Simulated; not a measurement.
# Br on Mo (110), part 4 of 4

This session takes Mo and sets out to prepare the clean (110) slab, then find where and how strongly Br adsorbs.

DFT PBE+D3(BJ), scalar-relativistic, plane waves, PAW.

### 6 Variant: ecutwfc 300 eV

The COD entry's cell or inner coordinates are ideal or old and differ from later refinements, so a difference from it is no clean test against experiment.

File input.yaml:

```yaml
crystal:
  lattice:
    - [5.4216946131, 0.0, 0.0]
    - [-1.8072315377, 5.1116227019, 0.0]
    - [0.0, 0.0, 25.6401926716]
  atoms:
    - { symbol: Mo, position: [0.25, 0.25, 0.3315107694] }
    - { symbol: Mo, position: [0.25, 0.75, 0.3315107694] }
    - { symbol: Mo, position: [0.75, 0.25, 0.3315107694] }
    - { symbol: Mo, position: [0.75, 0.75, 0.3315107694] }
    - { symbol: Mo, position: [0.5, 0.5, 0.4178360785] }
    - { symbol: Mo, position: [0.5, 0.0, 0.4178360785] }
    - { symbol: Mo, position: [0.0, 0.5, 0.4178360785] }
    - { symbol: Mo, position: [0.0, 0.0, 0.4178360785] }
    - { symbol: Mo, position: [0.7510759053, 0.7508136936, 0.5052504333] }
    - { symbol: Mo, position: [0.7519777328, 0.2480222672, 0.5031527242] }
    - { symbol: Mo, position: [0.2495311814, 0.7504688186, 0.5043494182] }
    - { symbol: Mo, position: [0.2491863064, 0.2489240947, 0.5052504333] }
    - { symbol: Mo, position: [-0.0106568516, 0.0106568516, 0.5901726521] }
    - { symbol: Mo, position: [0.0059098957, 0.5002395849, 0.5890679646] }
    - { symbol: Mo, position: [0.4997604151, -0.0059098957, 0.5890679646] }
    - { symbol: Mo, position: [0.5068518702, 0.4931481298, 0.5867904495] }
    - { symbol: Br, position: [0.172930179, 0.827069821, 0.6713180143] }
basis:
  ecutwfc: "300 eV"
kpoints:
  mp_grid: { grid: [6, 6, 1] }
hamiltonian:
  xc: pbe
  dispersion: d3bj
scf:
  occupations: { method: gaussian, width: 0.1 }
output:
  forces: true
  eigenvalues: true
efield:
  axis: 3
  dipole_correction: true
  ramp_width: 0.04
```

The run is started by

```sh
$ dft run input.yaml --threads 2 --pin off --max-ram 5120MiB --backend cpu --events-out ev --progress --plain --runs-dir out
```

The program printed (excerpt; [...] marks lines left out):

```text
Warning: basis.ecutwfc = 300 eV is below the records' recommended 420 eV, and the density's cutoff is lower with it unless basis.ecutrho_ratio is high enough to keep the records' density cutoff: compare with a run at a higher cutoff
Warning: RAYON_NUM_THREADS=2 ignored (pool sized by the plan → 2); use --threads N
[...]
Pseudopotentials: kind: paw
Pseudopotential: Mo, paw, valence charge 14, recommended cutoff 420 eV (normal), Mo.paw
Pseudopotential: Br, paw, valence charge 7, recommended cutoff 420 eV (normal), Br.paw
Functional definition: PBE
[...]
--- Forces (eV/Å), atoms counted from 1 ---
  atom   1  Mo    -0.00492436    -0.04922102     0.52858807
  atom   2  Mo    -0.04869768     0.03443446     0.39073301
  atom   3  Mo    -0.00034295     0.00024250     0.46430342
  atom   4  Mo     0.04476457     0.02104974     0.52858807
  atom   5  Mo    -0.03977172     0.02812285    -0.62640989
  atom   6  Mo     0.01693440     0.04520725    -0.36732892
  atom   7  Mo    -0.03697700    -0.03103499    -0.36732892
  atom   8  Mo     0.06679154    -0.04722875    -0.56755384
[...]
--- Band table (eV; the first three rows and the last of 13) ---
[...]
```

Run time: 43 s. Hardware: 2 threads of AMD EPYC 7R43 (Zen 3), shared host; peak memory 1.2 GiB.

```csv
run,ending,energy change,gap (eV),force (eV/Å),cycles,time
step 5,converged,0,0.00,0.62,-,7.1 min
variant,converged,+50.3 meV/atom,0.00,0.63,9,43 s
```

Changing the cutoff moves the energy by +50.3 meV/atom. The lower cutoff gives the higher energy: the smaller basis describes the state less well. The log warns that the cutoff is under what these potentials recommend, so the shift is basis error. These settings are too coarse to quote as the system's properties.

### 7 Br: energies by site

E_ads = E(slab + Br) − E(slab) − E(free Br), negative where bound. The free Br was computed alone in a box, spin-polarised where it has unpaired electrons: -2781.802 eV. Places are fractions of a and b; there is one adsorbate per 27.7 Å². Heights count from the highest slab atom, and bonded means within 1.25 times the sum of covalent radii.

| start | ends at | E_ads (eV) | height (Å) | shortest contact (Å) | Δφ, top (eV) | Δ dipole (e·Å) |
| --- | --- | --- | --- | --- | --- | --- |
| top (Mo) at (0.00, 0.00) | (0.00, 0.00), 1 bonded | -3.59 | 2.48 | Br–Mo 2.48 | +0.38 | -0.071 |
| hollow (nearest Mo) at (0.17, 0.83) | (0.17, 0.83), 3 bonded | -4.29 | 2.08 | Br–Mo 2.64 | -0.38 | +0.050 |

### 8 Summary of results

What follows sums up all 4 parts.

| quantity | value |
| --- | --- |
| clean slab: work function | 4.63 eV (top face), 4.72 eV (bottom face) |
| clean slab: dipole along +c | 0.014 e·Å per cell |
| Br: lowest end | E_ads -4.29 eV, from the hollow (nearest Mo) start, 3 bonded, 2.08 Å high |

**Reading.** Br binds with 4.29 eV at best, a strong chemical bond when counted from the free atom, not from the element's molecule or solid; the ends span 0.70 eV. It lowers the work function by 0.38 eV, as a dipole layer with its positive end outwards does. The slab runs have no spin polarisation, while the free adsorbate has its spin; a moment that survived on the surface would lower E_ads. A start on a symmetric site keeps its symmetry, so an end may be a saddle point and not a minimum. The final runs have no spin polarisation, so no magnetic state was tried and one may lie lower.
